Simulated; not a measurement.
# Al4NF: a trial structure relaxed, part 2 of 3

The task: take a trial cell of Al4NF to zero force and stress.

DFT PBE, scalar-relativistic, plane waves, PAW.

**4. Rough relaxation on the coarse mesh**

input.yaml

```yaml
crystal:
  lattice:
    - [2.55086737, -4.18436348, 0.0]
    - [2.55086737, 4.18436348, 0.0]
    - [0.0, 0.0, 3.98828]
  atoms:
    - { symbol: Al, position: [0.16943119, 0.83056881, 0.0] }
    - { symbol: Al, position: [0.83056881, 0.16943119, 0.0] }
    - { symbol: Al, position: [0.0, 0.5, 0.5] }
    - { symbol: Al, position: [0.5, 0.0, 0.5] }
    - { symbol: "N", position: [0.0, 0.0, 0.5] }
    - { symbol: F, position: [0.5, 0.5, 0.0] }
basis:
  ecutwfc: 420
kpoints:
  mp_grid: { grid: [4, 4, 4] }
hamiltonian:
  xc: pbe
scf:
  occupations: { method: gaussian, width: 0.1 }
  lower_state_search: "off"
output:
  forces: true
  stress: true
  eigenvalues: true
relax:
  adjacent_minimum: "off"
  f_tol: 0.04
  max_steps: 70
  cell: { stress_tol: 0.4 }
```

The run is started by

```bash
$ dft run input.yaml --threads 1 --pin off --max-ram 2560MiB --backend cpu --events-out ev --progress --plain --runs-dir out
```

What it wrote:

```text
Warning: RAYON_NUM_THREADS=1 ignored (pool sized by the plan → 1); use --threads N
Engine: dft, x86_64-unknown-linux-gnu
Pseudopotentials: kind: paw
Pseudopotential: Al, paw, valence charge 3, recommended cutoff 420 eV (normal), Al.paw
Pseudopotential: N, paw, valence charge 5, recommended cutoff 420 eV (normal), N.paw
Pseudopotential: F, paw, valence charge 7, recommended cutoff 420 eV (normal), F.paw
Functional definition: PBE
  parameter kappa = 0.804
  parameter beta = 0.06672455060314922
  exchange = pbe_x(kappa = kappa, mu = beta*pi^2/3)
  correlation = pbe_c(beta = beta)
Crystal: 6 atoms, lattice volume = 85.140 Å³
Basis set: ecut = 420 eV, 1685 PW (Γ), exchange–correlation on 72×72×54 points (8 copies of the dense FFT grid, shifted against one another)
Bands: 18, of which v1, the nominal top of the filled ones, is band 12 counted from 1 (11 counted from 0)
Symmetry: 8 space group operations
Space group: Cmmm (ITA 65), of the structure as read, at distance tolerance 4.4e-5 Å
k-points: 21 of 64
Non-local potential: Al, projectors of the file, l = 0: 2, l = 1: 2, l = 2: 1
Non-local potential: N, projectors of the file, l = 0: 2, l = 1: 2, l = 2: 1
Non-local potential: F, projectors of the file, l = 0: 2, l = 1: 2, l = 2: 1
PAW form: soft (Blöchl's): semilocal exchange-correlation on the pseudo side does not see the compensation charge
PAW one-centre angular grid: Al, 110 points (default); XC on 64 Gauss nodes
PAW one-centre angular grid: N, 110 points (default); XC on 64 Gauss nodes
PAW one-centre angular grid: F, 110 points (default); XC on 64 Gauss nodes
Initial density: superposition of atomic densities (neutral atoms: chi_scale 0, normalization atom), corrected by the library's trained network
Initial wavefunctions: pseudopotential atomic-orbital guess
Functional: x = pbe(κ = 0.804, μ = 0.2195149727645171), c = pbe(β = 0.06672455060314922)
SCF iter   1: F=—  HF=-3338.711569 eV  |F-HF|=—  |Δ(HF+E_count)|=         —  Δρ=7.31e-3  dr2=1.91e-2  ethr=1.77e-3  ⟨swp⟩=6.5  Hψ=2309  notcnv=0
preconditioner: auto → Resta (q_TF=auto, 2.209 Å⁻¹)  ε∞=6.7  [insulator: Δε(μ)=0.196 eV  Ē_g=7.937 eV  σ=0.100 eV  W_gap=0.80  n_scr=20 (ndim 8)  ℏωp=18.9 eV  f_vac=0.000  D(μ)=1.09/eV (n_scr^D=6)  ε∞_Penn≈6.7]
SCF iter   2: F=—  HF=-3338.709371 eV  |F-HF|=—  |Δ(HF+E_count)|=   2.20e-3  Δρ=3.47e-3  dr2=4.44e-3  ethr=7.97e-5  ⟨swp⟩=1.0  Hψ=553  notcnv=0
SCF iter   3: F=—  HF=-3338.708921 eV  |F-HF|=—  |Δ(HF+E_count)|=   4.50e-4  Δρ=3.68e-4  dr2=1.22e-4  ethr=1.85e-5  ⟨swp⟩=2.1  Hψ=561  notcnv=0
SCF iter   4: F=—  HF=-3338.708925 eV  |F-HF|=—  |Δ(HF+E_count)|=   3.90e-6  Δρ=1.19e-4  dr2=9.31e-6  ethr=5.08e-7  ⟨swp⟩=2.1  Hψ=514  notcnv=0
SCF iter   5: F=—  HF=-3338.709077 eV  |F-HF|=—  |Δ(HF+E_count)|=   1.51e-4  Δρ=1.17e-5  dr2=8.80e-8  ethr=4.17e-10  ⟨swp⟩=7.3  Hψ=2081  notcnv=0
SCF iter   6: F=-3338.709077 eV  HF=-3338.709077 eV  |F-HF|=5.82e-9  |Δ(HF+E_count)|=   5.02e-8  Δρ=3.54e-6  dr2=1.15e-8  ethr=3.67e-10  ⟨swp⟩=2.5  Hψ=1303  notcnv=0
SCF 1 converged in 6 iterations: F = -3338.709077 eV  dr2 = 1.15e-8
relax step   1: F+E_penalty+E_count = -3338.70907677 eV  Δ(F+E_penalty+E_count) = +0.000e0 eV  max|allowed force component| = 1.068e0 eV/Å  Δτ_max = 0.0000 Å  P = +5.661 GPa  Ω = 85.140 Å³  (6 SCF iters, dr2 threshold 1.00e-7 eV, accepted)
Crystal: 6 atoms, lattice volume = 85.340 Å³
Basis set: ecut = 420 eV, 1665 PW (Γ), exchange–correlation on 72×72×54 points (8 copies of the dense FFT grid, shifted against one another)
Initial density: handed on by an earlier stage of this run
Initial wavefunctions: those handed on with the density
iter 1 solved again at ethr=3.18e-4 eV; its pass at ethr=3.10e-3 eV (dr2=7.62e-2 eV) is discarded
SCF iter   1: F=—  HF=-3339.232491 eV  |F-HF|=—  |Δ(HF+E_count)|=         —  Δρ=7.79e-3  dr2=7.65e-2  ethr=3.18e-4  ⟨swp⟩=1.0  Hψ=2555  notcnv=0
preconditioner: auto → Kerker (q_TF=auto, 2.208 Å⁻¹)  [metal: Δε(μ)=0.034 eV  Ē_g=8.012 eV  σ=0.100 eV  W_gap=0.19  n_scr=20 (ndim 8)  ℏωp=18.9 eV  f_vac=0.000  D(μ)=1.90/eV (n_scr^D=8)]
SCF iter   2: F=—  HF=-3339.219778 eV  |F-HF|=—  |Δ(HF+E_count)|=   1.27e-2  Δρ=4.45e-3  dr2=2.69e-2  ethr=3.18e-4  ⟨swp⟩=1.0  Hψ=378  notcnv=0
SCF iter   3: F=—  HF=-3339.213326 eV  |F-HF|=—  |Δ(HF+E_count)|=   6.45e-3  Δρ=5.92e-4  dr2=3.10e-4  ethr=1.12e-4  ⟨swp⟩=2.4  Hψ=591  notcnv=0
SCF iter   4: F=—  HF=-3339.213505 eV  |F-HF|=—  |Δ(HF+E_count)|=   1.80e-4  Δρ=2.06e-4  dr2=2.62e-5  ethr=1.29e-6  ⟨swp⟩=2.6  Hψ=637  notcnv=0
SCF iter   5: F=—  HF=-3339.213504 eV  |F-HF|=—  |Δ(HF+E_count)|=   1.32e-6  Δρ=4.66e-5  dr2=2.81e-6  ethr=1.09e-7  ⟨swp⟩=2.6  Hψ=635  notcnv=0
SCF iter   6: F=-3339.213504 eV  HF=-3339.213504 eV  |F-HF|=1.14e-7  |Δ(HF+E_count)|=   3.28e-7  Δρ=1.14e-5  dr2=1.98e-7  ethr=2.50e-9  ⟨swp⟩=6.4  Hψ=1824  notcnv=0
SCF 2 converged in 6 iterations: F = -3339.213504 eV  dr2 = 1.98e-7
relax step   2: F+E_penalty+E_count = -3339.21350423 eV  Δ(F+E_penalty+E_count) = -5.044e-1 eV  max|allowed force component| = 7.282e-1 eV/Å  Δτ_max = 0.0531 Å  P = +3.313 GPa  Ω = 85.340 Å³  energy of the carried Pulay correction = -3.681e-4 eV  (6 SCF iters, dr2 threshold 6.00e-7 eV, accepted)
Crystal: 6 atoms, lattice volume = 86.328 Å³
Basis set: ecut = 420 eV, 1699 PW (Γ), exchange–correlation on 72×72×54 points (8 copies of the dense FFT grid, shifted against one another)
iter 1 solved again at ethr=9.63e-5 eV; its pass at ethr=3.10e-3 eV (dr2=2.31e-2 eV) is discarded
SCF iter   1: F=—  HF=-3339.548822 eV  |F-HF|=—  |Δ(HF+E_count)|=         —  Δρ=5.82e-3  dr2=2.35e-2  ethr=9.63e-5  ⟨swp⟩=1.3  Hψ=2490  notcnv=0
preconditioner: auto → Kerker (q_TF=auto, 2.204 Å⁻¹)  [metal: Δε(μ)=0.027 eV  Ē_g=8.025 eV  σ=0.100 eV  W_gap=0.15  n_scr=20 (ndim 8)  ℏωp=18.7 eV  f_vac=0.000  D(μ)=2.13/eV (n_scr^D=16)]
SCF iter   2: F=—  HF=-3339.545563 eV  |F-HF|=—  |Δ(HF+E_count)|=   3.26e-3  Δρ=3.20e-3  dr2=8.87e-3  ethr=9.63e-5  ⟨swp⟩=1.0  Hψ=378  notcnv=0
SCF iter   3: F=—  HF=-3339.543519 eV  |F-HF|=—  |Δ(HF+E_count)|=   2.04e-3  Δρ=7.33e-4  dr2=6.10e-4  ethr=3.70e-5  ⟨swp⟩=2.0  Hψ=581  notcnv=0
SCF iter   4: F=—  HF=-3339.543399 eV  |F-HF|=—  |Δ(HF+E_count)|=   1.21e-4  Δρ=2.36e-4  dr2=8.14e-5  ethr=2.54e-6  ⟨swp⟩=2.3  Hψ=584  notcnv=0
SCF iter   5: F=—  HF=-3339.543692 eV  |F-HF|=—  |Δ(HF+E_count)|=   2.93e-4  Δρ=7.13e-5  dr2=8.21e-6  ethr=3.39e-7  ⟨swp⟩=2.2  Hψ=604  notcnv=0
SCF iter   6: F=-3339.543695 eV  HF=-3339.543695 eV  |F-HF|=7.06e-8  |Δ(HF+E_count)|=   2.51e-6  Δρ=1.83e-5  dr2=3.42e-7  ethr=2.50e-9  ⟨swp⟩=4.2  Hψ=1917  notcnv=0
SCF 3 converged in 6 iterations: F = -3339.543695 eV  dr2 = 3.42e-7
relax step   3: F+E_penalty+E_count = -3339.54369474 eV  Δ(F+E_penalty+E_count) = -3.302e-1 eV  max|allowed force component| = 1.085e0 eV/Å  Δτ_max = 0.0821 Å  P = +0.682 GPa  Ω = 86.328 Å³  energy of the carried Pulay correction = -2.176e-3 eV  (6 SCF iters, dr2 threshold 6.00e-7 eV, accepted)
[... from here on, the SCF cycles and remarks between the steps are left out ...]
relax step   4: F+E_penalty+E_count = -3340.02266223 eV  Δ(F+E_penalty+E_count) = -4.790e-1 eV  max|allowed force component| = 1.353e0 eV/Å  Δτ_max = 0.1126 Å  P = +0.872 GPa  Ω = 85.130 Å³  energy of the carried Pulay correction = +1.781e-5 eV  (7 SCF iters, dr2 threshold 6.00e-7 eV, accepted)
relax step   5: F+E_penalty+E_count = -3340.67106179 eV  Δ(F+E_penalty+E_count) = -6.484e-1 eV  max|allowed force component| = 1.303e0 eV/Å  Δτ_max = 0.1536 Å  P = +1.663 GPa  Ω = 83.954 Å³  energy of the carried Pulay correction = +2.202e-3 eV  (7 SCF iters, dr2 threshold 6.00e-7 eV, accepted)
relax step   6: F+E_penalty+E_count = -3341.02119677 eV  Δ(F+E_penalty+E_count) = -3.501e-1 eV  max|allowed force component| = 2.222e-1 eV/Å  Δτ_max = 0.1901 Å  P = +3.788 GPa  Ω = 83.835 Å³  energy of the carried Pulay correction = +2.424e-3 eV  (7 SCF iters, dr2 threshold 6.00e-7 eV, accepted)
relax step   7: F+E_penalty+E_count = -3341.08175077 eV  Δ(F+E_penalty+E_count) = -6.055e-2 eV  max|allowed force component| = 5.223e-1 eV/Å  Δτ_max = 0.0167 Å  P = -2.683 GPa  Ω = 88.891 Å³  energy of the carried Pulay correction = -6.767e-3 eV  (6 SCF iters, dr2 threshold 6.00e-7 eV, accepted)
relax step   8: F+E_penalty+E_count = -3341.11070777 eV  Δ(F+E_penalty+E_count) = -2.896e-2 eV  max|allowed force component| = 2.057e-1 eV/Å  Δτ_max = 0.0266 Å  P = -1.112 GPa  Ω = 87.911 Å³  energy of the carried Pulay correction = -5.027e-3 eV  (6 SCF iters, dr2 threshold 6.00e-7 eV, accepted)
relax step   9: F+E_penalty+E_count = -3341.13476256 eV  Δ(F+E_penalty+E_count) = -2.405e-2 eV  max|allowed force component| = 6.246e-2 eV/Å  Δτ_max = 0.0615 Å  P = -0.551 GPa  Ω = 88.228 Å³  energy of the carried Pulay correction = -5.591e-3 eV  (6 SCF iters, dr2 threshold 6.00e-7 eV, accepted)
relax step  10: F+E_penalty+E_count = -3341.13874739 eV  Δ(F+E_penalty+E_count) = -3.985e-3 eV  max|allowed force component| = 2.119e-2 eV/Å  Δτ_max = 0.0232 Å  P = +0.416 GPa  Ω = 87.839 Å³  energy of the carried Pulay correction = -4.899e-3 eV  (6 SCF iters, dr2 threshold 6.00e-7 eV, accepted)
relax step  11: F+E_penalty+E_count = -3341.13903776 eV  Δ(F+E_penalty+E_count) = -2.904e-4 eV  max|allowed force component| = 1.485e-2 eV/Å  Δτ_max = 0.0063 Å  P = +0.002 GPa  Ω = 88.250 Å³  energy of the carried Pulay correction = -5.630e-3 eV  (6 SCF iters, dr2 threshold 6.00e-7 eV, accepted)
relax step  12: F+E_penalty+E_count = -3341.31918748 eV  Δ(F+E_penalty+E_count) = -1.801e-1 eV  max|allowed force component| = 1.040e-2 eV/Å  Δτ_max = 0.0000 Å  P = +2.033 GPa  Ω = 88.250 Å³  stress off target by 4.90e0 GPa  SCF on the basis re-selected at this cell (its energy is not comparable with the rows above)  (7 SCF iters)
relax step  13: F+E_penalty+E_count = -3341.37761317 eV  Δ(F+E_penalty+E_count) = -5.843e-2 eV  max|allowed force component| = 3.031e-2 eV/Å  Δτ_max = 0.0437 Å  P = +0.729 GPa  Ω = 89.897 Å³  energy of the carried Pulay correction = -3.667e-3 eV  (6 SCF iters, dr2 threshold 6.00e-7 eV, accepted)
relax step  14: F+E_penalty+E_count = -3341.37963098 eV  Δ(F+E_penalty+E_count) = -2.018e-3 eV  max|allowed force component| = 3.964e-2 eV/Å  Δτ_max = 0.0150 Å  P = -0.087 GPa  Ω = 91.165 Å³  energy of the carried Pulay correction = -6.558e-3 eV  (6 SCF iters, dr2 threshold 6.00e-7 eV, accepted)
relax step  15: F+E_penalty+E_count = -3341.38098872 eV  Δ(F+E_penalty+E_count) = -1.358e-3 eV  max|allowed force component| = 4.662e-3 eV/Å  Δτ_max = 0.0003 Å  P = -0.011 GPa  Ω = 90.889 Å³  energy of the carried Pulay correction = -5.889e-3 eV  (6 SCF iters, dr2 threshold 4.39e-7 eV, accepted)
relax step  16: F+E_penalty+E_count = -3341.39303487 eV  Δ(F+E_penalty+E_count) = -1.205e-2 eV  max|allowed force component| = 3.870e-3 eV/Å  Δτ_max = 0.0000 Å  P = +0.118 GPa  Ω = 90.889 Å³  stress off target by 4.39e-1 GPa  SCF on the basis re-selected at this cell (its energy is not comparable with the rows above)  (6 SCF iters)
relax step  17: F+E_penalty+E_count = -3341.39359399 eV  Δ(F+E_penalty+E_count) = -5.591e-4 eV  max|allowed force component| = 3.187e-4 eV/Å  Δτ_max = 0.0109 Å  P = +0.047 GPa  Ω = 91.027 Å³  energy of the carried Pulay correction = -3.653e-4 eV  (6 SCF iters, dr2 threshold 4.81e-7 eV, accepted)
iter 1 solved again at ethr=1.52e-7 eV; its pass at ethr=3.10e-3 eV (dr2=3.64e-5 eV) is discarded
SCF iter   1: F=—  HF=-3341.393595 eV  |F-HF|=—  |Δ(HF+E_count)|=         —  Δρ=3.77e-5  dr2=1.58e-7  ethr=1.52e-7  ⟨swp⟩=2.9  Hψ=3149  notcnv=0
preconditioner: auto → Kerker (q_TF=auto, 2.185 Å⁻¹)  [metal: Δε(μ)=0.140 eV  Ē_g=8.763 eV  σ=0.100 eV  W_gap=0.49  n_scr=16 (ndim 8)  ℏωp=18.3 eV  f_vac=0.000  D(μ)=1.99/eV (n_scr^D=16)]
SCF iter   2: F=—  HF=-3341.394045 eV  |F-HF|=—  |Δ(HF+E_count)|=   4.50e-4  Δρ=1.96e-5  dr2=4.36e-8  ethr=6.56e-10  ⟨swp⟩=2.0  Hψ=633  notcnv=0
iter 3 did not close the SCF: its close was put off for the readings that it lacked (scf_convergence_deferred on its scf_iter line)
SCF iter   3: F=-3341.394045 eV  HF=-3341.394045 eV  |F-HF|=9.78e-10  |Δ(HF+E_count)|=   1.99e-7  Δρ=1.76e-6  dr2=1.57e-9  ethr=1.82e-10  ⟨swp⟩=2.0  Hψ=619  notcnv=0
iter 4 did not close the SCF: its close was put off for the readings that it lacked (scf_convergence_deferred on its scf_iter line)
SCF iter   4: F=-3341.394045 eV  HF=-3341.394045 eV  |F-HF|=6.18e-11  |Δ(HF+E_count)|=   1.45e-9  Δρ=6.71e-7  dr2=4.55e-10  ethr=6.53e-12  ⟨swp⟩=2.0  Hψ=623  notcnv=0
iter 5 did not close the SCF: its close was put off for the readings that it lacked (scf_convergence_deferred on its scf_iter line)
SCF iter   5: F=-3341.394045 eV  HF=-3341.394045 eV  |F-HF|=2.36e-11  |Δ(HF+E_count)|=  9.37e-11  Δρ=2.24e-7  dr2=5.57e-11  ethr=1.90e-12  ⟨swp⟩=2.2  Hψ=595  notcnv=0
SCF iter   6: F=-3341.394045 eV  HF=-3341.394045 eV  |F-HF|=9.09e-13  |Δ(HF+E_count)|=  1.46e-11  Δρ=1.37e-7  dr2=7.93e-12  ethr=1.00e-12  ⟨swp⟩=2.1  Hψ=1063  notcnv=0
SCF 18 converged in 6 iterations: F = -3341.394045 eV  dr2 = 7.93e-12
relax step  18: F+E_penalty+E_count = -3341.39404521 eV  Δ(F+E_penalty+E_count) = -4.512e-4 eV  max|allowed force component| = 2.046e-4 eV/Å  Δτ_max = 0.0000 Å  P = +0.052 GPa  Ω = 91.027 Å³  stress off target by 9.26e-2 GPa  SCF on the basis re-selected at this cell (its energy is not comparable with the rows above)  (6 SCF iters)
basis re-selected at this cell: Δ(F+E_penalty+E_count) = -4.512e-4 eV, ΔP = +0.005 GPa vs the last step (what re-selecting the basis moved, of the pressure what is left beyond the Pulay correction that the steps carried, after the strain that the cell walked since its last selection, with what the two solves' SCF thresholds leave and, on support functions, any second-order correction that the steps lacked; it is no measure of the basis error at this ecutwfc). This SCF's stress stands 9.26e-2 GPa from its target on what of the cell is left free (relax.cell.stress_tol is 4.00e-1 GPa) and its largest allowed force component is 2.05e-4 eV/Å (relax.f_tol is 4.00e-2 eV/Å): within both
SCF converged after 6 iterations
Free energy (F): -3341.394045 eV
Harris-Foulkes:  -3341.394045 eV  (|F-HF|=9.09e-13)
Internal energy: -3341.384109 eV  (E = F + TS)
E sigma→0 (E₀):  -3341.389077 eV
Entropy (-TS):   -0.009936 eV (-1.656 meV/atom)
Fermi energy:    6.443045 eV
--- Per-component energies (eV) ---
  E_band       = -21.465952
  E_kinetic    = 424.717504
  E_local      = -1027.641196  (includes V_loc(G=0)·N_el)
  E_nonlocal   = 160.789586
  E_hartree    = 405.451344
  E_xc         = -296.133543
  E_vxc        = -290.978975  (∫ρ·V_xc dr)
  E_paw        = -2196.605175  (= ΣΔE_a)
  E_vpaw       = -99.257648  (= ΣTr[D̂ρ^β])
  E_aug_tail   = 0.002163  (compensation charges beyond the density's cutoff)
  E_ewald      = -811.964793
  E_smearing   = -0.009936  (= −TS)
  E_closure    = 0.000000  (closes the sum)
  Σ components = -3341.394045   (vs F -3341.394045, Δ=0.00e0)
--- Forces (eV/Å), atoms counted from 1 ---
  atom   1  Al     0.00000000     0.00020458     0.00000000
  atom   2  Al     0.00000000    -0.00020458     0.00000000
  atom   3  Al     0.00000000     0.00000000     0.00000000
  atom   4  Al     0.00000000     0.00000000     0.00000000
  atom   5  N      0.00000000     0.00000000     0.00000000
  atom   6  F      0.00000000     0.00000000     0.00000000
  max |Σ_I F_I| component: 1.26e-29 eV/Å
--- Stress (GPa, compression-positive) ---
       -0.008766       0.000000       0.000000
        0.000000       0.071299       0.000000
        0.000000       0.000000       0.092608
  P = ⅓ Tr σ = 0.0517 GPa (0.517 kbar)
--- Band table (eV; the first three rows and the last of 21) ---
  k-point 0: bands = ["-19.4664", "-7.9469", "-2.8986", "-0.8752", "-0.5433", "-0.3584", "1.3489", "2.4578", "2.8192", "3.9658", "4.0310", "7.3199", "7.5267", "9.0265", "9.2413", "9.9450", "9.9873", "10.4546"]
  k-point 1: bands = ["-19.4659", "-7.9285", "-2.8903", "-0.9368", "-0.5733", "-0.5284", "1.3816", "2.3059", "2.7979", "4.3063", "4.8653", "7.2712", "7.3981", "7.4221", "7.9278", "10.6762", "11.6110", "11.8141"]
  k-point 2: bands = ["-19.4654", "-7.9098", "-2.8822", "-0.9829", "-0.7903", "-0.5136", "1.4153", "2.3240", "2.7761", "4.7622", "5.3543", "6.3069", "7.2598", "7.3569", "8.6678", "9.2019", "11.5074", "12.7572"]
  k-point 20: bands = ["-19.4440", "-7.4877", "-3.5603", "-1.0706", "-0.9970", "-0.6698", "1.4558", "2.1206", "2.3906", "4.5101", "5.1956", "6.2587", "7.0502", "8.1848", "8.6257", "9.5914", "11.2339", "11.7579"]
--- Relaxed structure (15 steps of the walk, 15 accepted, 3 SCFs on fresh bases) ---
  F+E_penalty+E_count = -3341.39404521 eV   max|allowed force component| = 2.046e-4 eV/Å   (the final SCF, on the basis selected at the relaxed cell)
  cell:  # Å, volume = 91.0275 Å³
    - [2.6318399367571734, -3.373076209000241, 0.0]
    - [2.6318399367571734, 3.373076209000241, 0.0]
    - [0.0, 0.0, 5.126922841249721]
  atoms:
    - { symbol: Al, position: [0.23518977117419176, 0.7648102288258083, 0.0] }
    - { symbol: Al, position: [0.7648102288258083, 0.23518977117419176, 0.0] }
    - { symbol: Al, position: [0.0, 0.5, 0.5] }
    - { symbol: Al, position: [0.5, 0.0, 0.5] }
    - { symbol: N, position: [-3.4547737154214225e-20, 3.454773715421467e-20, 0.5] }
    - { symbol: F, position: [0.5, 0.5, 0.0] }
```

It took 1.7 min on 1 thread of Intel Xeon at 2.50GHz (Skylake/Cascade Lake), shared host; peak memory 0.38 GiB.

Step by step:

```
step  E - E(step 1) (eV/cell)  largest force component (eV/Å)  pressure (GPa)  volume (Å³)
   1                   0.0000                          1.0685            5.66        85.14
   2                  -0.5044                          0.7282            3.31        85.34
   3                  -0.8346                          1.0852            0.68        86.33
   4                  -1.3136                          1.3526            0.87        85.13
   5                  -1.9620                          1.3027            1.66        83.95
   6                  -2.3121                          0.2222            3.79        83.84
   7                  -2.3727                          0.5223           -2.68        88.89
   8                  -2.4016                          0.2057           -1.11        87.91
   9                  -2.4257                          0.0625           -0.55        88.23
  10                  -2.4297                          0.0212            0.42        87.84
  11                  -2.4300                          0.0148            0.00        88.25
  12                  -2.6101                          0.0104            2.03        88.25
  13                  -2.6685                          0.0303            0.73        89.90
  14                  -2.6706                          0.0396           -0.09        91.17
  15                  -2.6719                          0.0047           -0.01        90.89
  16                  -2.6840                          0.0039            0.12        90.89
  17                  -2.6845                          0.0003            0.05        91.03
  18                  -2.6850                          0.0002            0.05        91.03
```

Step 1 is the start. Steps 12, 16, 18 each repeat the geometry before them on a plane-wave basis chosen anew, so the energy can jump there without any move.

Lengths and angles in the start's conventional setting:

|  | before | after | change |
| --- | --- | --- | --- |
| a (Å) | 5.102 | 5.264 | +3.2 % |
| b (Å) | 8.369 | 6.746 | -19.4 % |
| c (Å) | 3.988 | 5.127 | +28.5 % |
| volume (Å³/atom) | 14.19 | 15.17 | +6.9 % |
| shortest distance (Å) | 2.447 | 1.786 | -27.0 % |
| space group (0.01 Å) | Cmmm | Cmmm | same |

Forces and stress were held to the start's 8 operations: a distortion of lower symmetry was not tested.

(Part 2 of 3 ends here.)
